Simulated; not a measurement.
# W2O5: one candidate structure, part 3 of 4

Where does W2O5 go from the start given, structure listed in a database for this formula (Cmcm, No. 63)?

DFT r2SCAN, scalar-relativistic, plane waves, PAW.

## Step 4: A loose first relaxation

input.yaml

```yaml
crystal:
  lattice:
    - [5.3562860639, 0.0, 0.0]
    - [0.0, 5.3562860639, 0.0]
    - [0.0, 0.0, 3.7213520748]
  atoms:
    - { symbol: W, position: [0.5, 0.5, 0.5] }
    - { symbol: W, position: [0.0, 0.0, 0.5] }
    - { symbol: O, position: [0.754214164, 0.754214164, 0.5] }
    - { symbol: O, position: [0.245785836, 0.245785836, 0.5] }
    - { symbol: O, position: [0.245785836, 0.754214164, 0.5] }
    - { symbol: O, position: [0.754214164, 0.245785836, 0.5] }
    - { symbol: O, position: [0.5, 0.5, 0.0] }
basis:
  ecutwfc: 500
kpoints:
  mp_grid: { grid: [4, 4, 6] }
hamiltonian:
  xc: r2scan
scf:
  occupations: { method: gaussian, width: 0.1 }
  lower_state_search: "off"
output:
  forces: true
  stress: true
  eigenvalues: true
relax:
  adjacent_minimum: "off"
  f_tol: 0.04
  max_steps: 70
  cell: { stress_tol: 0.4 }
```

Command:

```sh
$ dft run input.yaml --threads 1 --pin off --max-ram 3072MiB --backend cpu --events-out ev --progress --plain --runs-dir out
```

What it wrote:

```text
Warning: RAYON_NUM_THREADS=1 ignored (pool sized by the plan → 1); use --threads N
Engine: dft, x86_64-unknown-linux-gnu
Pseudopotentials: kind: paw
Pseudopotential: W, paw, valence charge 14, recommended cutoff 500 eV (meta_gga), W.paw
Pseudopotential: O, paw, valence charge 6, recommended cutoff 500 eV (meta_gga), O.paw
Functional definition: r2SCAN
  parameter k0 = 0.174
  parameter k1 = 0.065
  parameter a1 = 4.9479
  exchange = r2scan_x(k0 = k0, k1 = k1, a1 = a1)
  correlation = r2scan_c
Crystal: 7 atoms, lattice volume = 106.765 Å³
Basis set: ecut = 500 eV, 2713 PW (Γ), exchange–correlation on 160×160×120 points (64 copies of the dense FFT grid, shifted against one another)
Bands: 36, of which v1, the nominal top of the filled ones, is band 29 counted from 1 (28 counted from 0)
Symmetry: 16 space group operations
Space group: P4/mmm (ITA 123), of the structure as read, at distance tolerance 4.7e-5 Å
k-points: 24 of 96
Non-local potential: W, projectors of the file, l = 0: 3, l = 1: 2, l = 2: 2, l = 3: 1
Non-local potential: O, projectors of the file, l = 0: 2, l = 1: 2, l = 2: 1
PAW form: soft (Blöchl's): semilocal exchange-correlation on the pseudo side does not see the compensation charge
PAW frozen core: W, regenerated for the run's functional (the file was generated under x = pbe(κ = 0.804, μ = 0.2195149727645171), c = pbe(β = 0.06672455060314922))
PAW frozen core: O, regenerated for the run's functional (the file was generated under x = pbe(κ = 0.804, μ = 0.2195149727645171), c = pbe(β = 0.06672455060314922))
PAW one-centre angular grid: W, 590 points (default); XC on 160 Gauss nodes
PAW one-centre angular grid: O, 302 points (default); XC on 160 Gauss nodes
Initial density: superposition of atomic densities (neutral atoms: chi_scale 0, normalization atom), corrected by the library's trained network
Initial wavefunctions: pseudopotential atomic-orbital guess
Functional: x = r2scan, c = r2scan; τ floored in thin density (d = 2e-4 eV/Å³)
SCF iter   1: F=-23638.269539 eV  HF=-23638.410454 eV  |F-HF|=1.41e-1  |Δ(HF+E_count)|=         —  Δρ=1.52e-2  dr2=3.78e-1  dr2_τ=4.78e-1  ethr=1.77e-3  ⟨swp⟩=5.8  Hψ=3497  notcnv=0
preconditioner: auto → LDOS  [insulator: Δε(μ)=0.177 eV  Ē_g=11.446 eV  σ=0.100 eV  W_gap=0.67  n_scr=30 (ndim 8)  ℏωp=23.3 eV  f_vac=0.192  D(μ)=1.63/eV (n_scr^D=8)  ε∞_Penn≈5.1  β→1.0]
SCF iter   2: F=-23638.468443 eV  HF=-23638.498142 eV  |F-HF|=2.97e-2  |Δ(HF+E_count)|=   8.77e-2  Δρ=6.89e-3  dr2=4.12e-2  dr2_τ=1.33e-2  ethr=6.51e-4  ⟨swp⟩=3.0  Hψ=1842  notcnv=0  defer=32
SCF iter   3: F=-23638.472634 eV  HF=-23638.497983 eV  |F-HF|=2.53e-2  |Δ(HF+E_count)|=   1.59e-4  Δρ=5.00e-3  dr2=3.12e-2  dr2_τ=3.56e-3  ethr=7.10e-5  ⟨swp⟩=2.0  Hψ=1572  notcnv=0  defer=32
SCF iter   4: F=-23638.492751 eV  HF=-23638.493168 eV  |F-HF|=4.17e-4  |Δ(HF+E_count)|=   4.81e-3  Δρ=7.42e-4  dr2=6.74e-4  dr2_τ=9.54e-5  ethr=5.39e-5  ⟨swp⟩=1.9  Hψ=1092  notcnv=0  defer=32
SCF iter   5: F=-23638.493211 eV  HF=-23638.493213 eV  |F-HF|=1.58e-6  |Δ(HF+E_count)|=   4.41e-5  Δρ=1.91e-4  dr2=3.00e-5  dr2_τ=1.87e-6  ethr=1.16e-6  ⟨swp⟩=2.1  Hψ=1320  notcnv=0  defer=32
SCF iter   6: F=-23638.493226 eV  HF=-23638.493224 eV  |F-HF|=1.90e-6  |Δ(HF+E_count)|=   1.15e-5  Δρ=7.41e-5  dr2=4.67e-6  dr2_τ=4.85e-7  ethr=5.17e-8  ⟨swp⟩=2.2  Hψ=1391  notcnv=0  defer=32
SCF iter   7: F=-23638.493228 eV  HF=-23638.493227 eV  |F-HF|=7.79e-7  |Δ(HF+E_count)|=   2.88e-6  Δρ=3.14e-5  dr2=1.09e-6  dr2_τ=4.12e-8  ethr=8.05e-9  ⟨swp⟩=2.1  Hψ=1219  notcnv=0  defer=32
SCF iter   8: F=-23638.493228 eV  HF=-23638.493228 eV  |F-HF|=1.33e-7  |Δ(HF+E_count)|=   1.16e-6  Δρ=1.33e-5  dr2=2.54e-7  dr2_τ=1.28e-8  ethr=1.87e-9  ⟨swp⟩=2.0  Hψ=1190  notcnv=0  defer=32
SCF iter   9: F=-23638.493228 eV  HF=-23638.493228 eV  |F-HF|=9.89e-9  |Δ(HF+E_count)|=   2.59e-7  Δρ=5.70e-6  dr2=5.18e-8  dr2_τ=3.69e-9  ethr=1.72e-10  ⟨swp⟩=9.4  Hψ=3247  notcnv=0
SCF 1 converged in 9 iterations: F = -23638.493228 eV  dr2 = 5.18e-8
relax step   1: F+E_penalty+E_count = -23638.49322833 eV  Δ(F+E_penalty+E_count) = +0.000e0 eV  max|allowed force component| = 6.150e-2 eV/Å  Δτ_max = 0.0000 Å  P = +0.580 GPa  Ω = 106.765 Å³  (9 SCF iters, dr2 threshold 1.00e-7 eV, accepted)
Crystal: 7 atoms, lattice volume = 107.182 Å³
Initial density: handed on by an earlier stage of this run
Initial wavefunctions: those handed on with the density
iter 1 solved again at ethr=9.79e-7 eV; its pass at ethr=3.10e-3 eV (dr2=5.68e-4 eV) is discarded
SCF iter   1: F=-23638.495179 eV  HF=-23638.493804 eV  |F-HF|=1.38e-3  |Δ(HF+E_count)|=         —  Δρ=7.55e-4  dr2=4.48e-4  dr2_τ=2.27e-3  ethr=9.79e-7  ⟨swp⟩=2.8  Hψ=4341  notcnv=0
preconditioner: auto → LDOS  [metal: Δε(μ)=0.055 eV  Ē_g=11.344 eV  σ=0.100 eV  W_gap=0.30  n_scr=30 (ndim 8)  ℏωp=23.2 eV  f_vac=0.191  D(μ)=5.41/eV (n_scr^D=46)  β→1.0]
SCF iter   2: F=-23638.495123 eV  HF=-23638.495369 eV  |F-HF|=2.46e-4  |Δ(HF+E_count)|=   1.57e-3  Δρ=3.47e-4  dr2=2.93e-4  dr2_τ=1.46e-5  ethr=7.73e-7  ⟨swp⟩=2.0  Hψ=1548  notcnv=0
SCF iter   3: F=-23638.495318 eV  HF=-23638.495340 eV  |F-HF|=2.17e-5  |Δ(HF+E_count)|=   2.92e-5  Δρ=1.25e-4  dr2=3.21e-5  dr2_τ=1.79e-6  ethr=5.05e-7  ⟨swp⟩=2.4  Hψ=1203  notcnv=0
SCF iter   4: F=-23638.495338 eV  HF=-23638.495342 eV  |F-HF|=4.25e-6  |Δ(HF+E_count)|=   2.59e-6  Δρ=4.76e-5  dr2=5.33e-6  dr2_τ=3.60e-7  ethr=5.54e-8  ⟨swp⟩=1.8  Hψ=908  notcnv=0
SCF iter   5: F=-23638.495342 eV  HF=-23638.495342 eV  |F-HF|=7.99e-8  |Δ(HF+E_count)|=   4.62e-7  Δρ=1.38e-5  dr2=2.00e-7  dr2_τ=1.70e-8  ethr=1.21e-9  ⟨swp⟩=4.6  Hψ=3625  notcnv=0
SCF 2 converged in 5 iterations: F = -23638.495342 eV  dr2 = 2.00e-7
relax step   2: F+E_penalty+E_count = -23638.49534210 eV  Δ(F+E_penalty+E_count) = -2.114e-3 eV  max|allowed force component| = 2.063e-2 eV/Å  Δτ_max = 0.0014 Å  P = -0.043 GPa  Ω = 107.182 Å³  energy of the carried Pulay correction = -2.154e-4 eV  (5 SCF iters, dr2 threshold 7.00e-7 eV, accepted)
Initial wavefunctions: pseudopotential atomic-orbital guess (no wavefunctions were taken with the density)
iter 1 solved again at ethr=2.76e-8 eV; its pass at ethr=3.10e-3 eV (dr2=1.60e-5 eV) is discarded
SCF iter   1: F=-23638.495558 eV  HF=-23638.495557 eV  |F-HF|=1.50e-6  |Δ(HF+E_count)|=         —  Δρ=3.48e-5  dr2=2.36e-7  dr2_τ=1.88e-7  ethr=2.76e-8  ⟨swp⟩=3.9  Hψ=6209  notcnv=0
preconditioner: auto → LDOS  [metal: Δε(μ)=0.055 eV  Ē_g=11.346 eV  σ=0.100 eV  W_gap=0.30  n_scr=30 (ndim 8)  ℏωp=23.2 eV  f_vac=0.191  D(μ)=5.45/eV (n_scr^D=46)  β→1.0]
SCF iter   2: F=-23638.495560 eV  HF=-23638.495560 eV  |F-HF|=3.03e-8  |Δ(HF+E_count)|=   2.79e-6  Δρ=7.91e-6  dr2=5.38e-8  dr2_τ=7.03e-9  ethr=4.07e-10  ⟨swp⟩=2.0  Hψ=1324  notcnv=0
SCF iter   3: F=-23638.495560 eV  HF=-23638.495560 eV  |F-HF|=1.96e-10  |Δ(HF+E_count)|=   3.87e-8  Δρ=6.30e-6  dr2=3.37e-8  dr2_τ=4.03e-9  ethr=9.27e-11  ⟨swp⟩=2.0  Hψ=1350  notcnv=0
SCF iter   4: F=-23638.495560 eV  HF=-23638.495560 eV  |F-HF|=5.36e-9  |Δ(HF+E_count)|=   1.78e-8  Δρ=2.77e-6  dr2=1.07e-8  dr2_τ=7.36e-10  ethr=5.81e-11  ⟨swp⟩=2.0  Hψ=1329  notcnv=0
SCF iter   5: F=-23638.495560 eV  HF=-23638.495560 eV  |F-HF|=6.73e-10  |Δ(HF+E_count)|=   2.22e-9  Δρ=8.49e-7  dr2=1.17e-9  dr2_τ=6.63e-11  ethr=7.72e-12  ⟨swp⟩=5.6  Hψ=3044  notcnv=0
SCF 3 converged in 5 iterations: F = -23638.495560 eV  dr2 = 1.17e-9
relax step   3: F+E_penalty+E_count = -23638.49555956 eV  Δ(F+E_penalty+E_count) = -2.175e-4 eV  max|allowed force component| = 2.073e-2 eV/Å  Δτ_max = 0.0000 Å  P = -0.044 GPa  Ω = 107.182 Å³  stress off target by 1.13e-1 GPa  SCF on the basis re-selected at this cell (its energy is not comparable with the rows above)  (5 SCF iters)
basis re-selected at this cell: Δ(F+E_penalty+E_count) = -2.175e-4 eV, ΔP = -0.001 GPa vs the last step (what re-selecting the basis moved, of the pressure what is left beyond the Pulay correction that the steps carried, after the strain that the cell walked since its last selection, with what the two solves' SCF thresholds leave and, on support functions, any second-order correction that the steps lacked; it is no measure of the basis error at this ecutwfc). This SCF's stress stands 1.13e-1 GPa from its target on what of the cell is left free (relax.cell.stress_tol is 4.00e-1 GPa) and its largest allowed force component is 2.07e-2 eV/Å (relax.f_tol is 4.00e-2 eV/Å): within both
SCF converged after 5 iterations
Free energy (F): -23638.495560 eV
Harris-Foulkes:  -23638.495560 eV  (|F-HF|=6.73e-10)
Internal energy: -23638.468314 eV  (E = F + TS)
E sigma→0 (E₀):  -23638.481937 eV
Entropy (-TS):   -0.027245 eV (-3.892 meV/atom)
Fermi energy:    7.344007 eV
--- Per-component energies (eV) ---
  E_band       = -755.408459
  E_kinetic    = 1770.206536
  E_local      = -5179.067819  (includes V_loc(G=0)·N_el)
  E_nonlocal   = 234.879003
  E_hartree    = 1921.655125
  E_xc         = -857.468017
  E_vxc        = -1037.282214  (∫ρ·V_xc dr)
  E_paw        = -17984.301799  (= ΣΔE_a)
  E_vpaw       = -448.087899  (= ΣTr[D̂ρ^β])
  E_aug_tail   = 0.004957  (compensation charges beyond the density's cutoff)
  E_vtau       = 60.628509  (kinetic-family band-sum trace: ∫τ·v_τ [+ j·A + Jᵃ·Aᵃ] dr)
  E_ewald      = -3543.040697
  E_core_change = -1.335602  (= ΣΔE_core)
  E_smearing   = -0.027245  (= −TS)
  E_closure    = 0.000000  (closes the sum)
  Σ components = -23638.495560   (vs F -23638.495560, Δ=0.00e0)
--- Forces (eV/Å), atoms counted from 1 ---
  atom   1  W      0.00000000     0.00000000     0.00000000
  atom   2  W      0.00000000     0.00000000     0.00000000
  atom   3  O     -0.02073195    -0.02073195     0.00000000
  atom   4  O      0.02073195     0.02073195     0.00000000
  atom   5  O      0.02073195    -0.02073195     0.00000000
  atom   6  O     -0.02073195     0.02073195     0.00000000
  atom   7  O     -0.00000000     0.00000000     0.00000000
  max |Σ_I F_I| component: 3.47e-18 eV/Å
--- Stress (GPa, compression-positive) ---
       -0.113287       0.000000       0.000000
        0.000000      -0.113287       0.000000
        0.000000       0.000000       0.093176
  P = ⅓ Tr σ = -0.0445 GPa (-0.445 kbar)
--- Band table (eV; the first three rows and the last of 24) ---
  k-point 0: bands = ["-71.0818", "-70.2585", "-34.6741", "-34.6425", "-34.6425", "-34.0410", "-34.0410", "-33.4692", "-14.3332", "-13.8083", "-13.4876", "-12.1276", "-12.1276", "-2.0011", "-1.5655", "-0.2629", "1.8697", "1.8697", "2.1940", "2.1940", "2.3290", "3.4817", "3.4817", "3.6978", "3.9907", "4.1552", "4.1552", "5.0818", "5.2454", "6.6524", "6.8059", "6.8059", "10.4142", "10.4142", "11.6353", "11.7160"]
  k-point 1: bands = ["-71.0817", "-70.2583", "-34.7024", "-34.6411", "-34.6411", "-34.0405", "-34.0405", "-33.4766", "-14.1291", "-13.6289", "-13.4815", "-12.1187", "-12.1187", "-1.9974", "-1.5638", "-0.2355", "1.1517", "1.1517", "1.2081", "2.4153", "2.4153", "3.0355", "3.5271", "3.5271", "3.9063", "4.1565", "4.1565", "5.2490", "5.7384", "6.6675", "7.3691", "7.3691", "10.4680", "10.4680", "11.6422", "11.7195"]
  k-point 2: bands = ["-71.0815", "-70.2580", "-34.7582", "-34.6383", "-34.6383", "-34.0394", "-34.0394", "-33.4912", "-13.9871", "-13.4692", "-12.8849", "-12.1005", "-12.1005", "-1.9899", "-1.6419", "-1.0351", "-0.1796", "0.3529", "0.3529", "2.5178", "2.5437", "2.5437", "3.3731", "3.3731", "3.7426", "4.1642", "4.1642", "5.2562", "6.6980", "7.2874", "8.3036", "8.3036", "10.8302", "10.8302", "11.6565", "11.7264"]
  k-point 23: bands = ["-71.0814", "-70.2578", "-34.7858", "-34.6379", "-34.6379", "-34.0383", "-34.0383", "-33.4985", "-13.6957", "-13.6820", "-12.3792", "-12.1244", "-12.1244", "-2.3709", "-1.7669", "-1.7252", "-0.0328", "-0.0328", "1.6917", "1.9997", "2.8492", "3.0905", "3.0905", "3.2462", "3.2600", "3.2600", "3.2987", "3.2987", "8.5492", "8.6403", "8.6403", "9.7073", "10.5712", "11.2010", "11.2010", "11.8958"]
--- Relaxed structure (2 steps of the walk, 2 accepted, 1 SCFs on fresh bases) ---
  F+E_penalty+E_count = -23638.49555956 eV   max|allowed force component| = 2.073e-2 eV/Å   (the final SCF, on the basis selected at the relaxed cell)
  cell:  # Å, volume = 107.1817 Å³
    - [5.356656615153557, 6.79534496187194e-36, 0.0]
    - [0.0, 5.356656615153557, 0.0]
    - [0.0, 0.0, 3.7353633914251883]
  atoms:
    - { symbol: W, position: [0.5, 0.5, 0.5] }
    - { symbol: W, position: [5.783336543007984e-21, 5.783336543007993e-21, 0.5] }
    - { symbol: O, position: [0.7540320480528702, 0.7540320480528702, 0.5] }
    - { symbol: O, position: [0.2459679519471297, 0.2459679519471297, 0.5] }
    - { symbol: O, position: [0.2459679519471297, 0.7540320480528702, 0.5] }
    - { symbol: O, position: [0.7540320480528702, 0.2459679519471297, 0.5] }
    - { symbol: O, position: [0.5, 0.5, 0.0] }
```

Run time: 15 s. Hardware: 1 thread of AMD EPYC 9R45 (Zen 5), shared host; peak memory 0.66 GiB.

Relaxation path:

| step | E - E(step 1) (eV/cell) | largest force component (eV/Å) | pressure (GPa) | volume (Å³) |
| --- | --- | --- | --- | --- |
| 1 | 0.0000 | 0.0615 | 0.58 | 106.76 |
| 2 | -0.0021 | 0.0206 | -0.04 | 107.18 |
| 3 | -0.0023 | 0.0207 | -0.04 | 107.18 |

Step 1 is the start. Step 3 repeats the geometry before it on a plane-wave basis chosen anew for that cell, so its energy need not be comparable with the rows above.

|  | before | after | change |
| --- | --- | --- | --- |
| a (Å) | 5.356 | 5.357 | 0.0 % |
| b (Å) | 5.356 | 5.357 | 0.0 % |
| c (Å) | 3.721 | 3.735 | +0.4 % |
| volume (Å³/atom) | 15.25 | 15.31 | +0.4 % |
| shortest distance (Å) | 1.861 | 1.863 | +0.1 % |
| space group (0.01 Å) | P4/mmm | P4/mmm | same |

The run keeps the 16 symmetry operations of the start, so it could not have lowered the symmetry.

(Continued in part 4 of 4.)
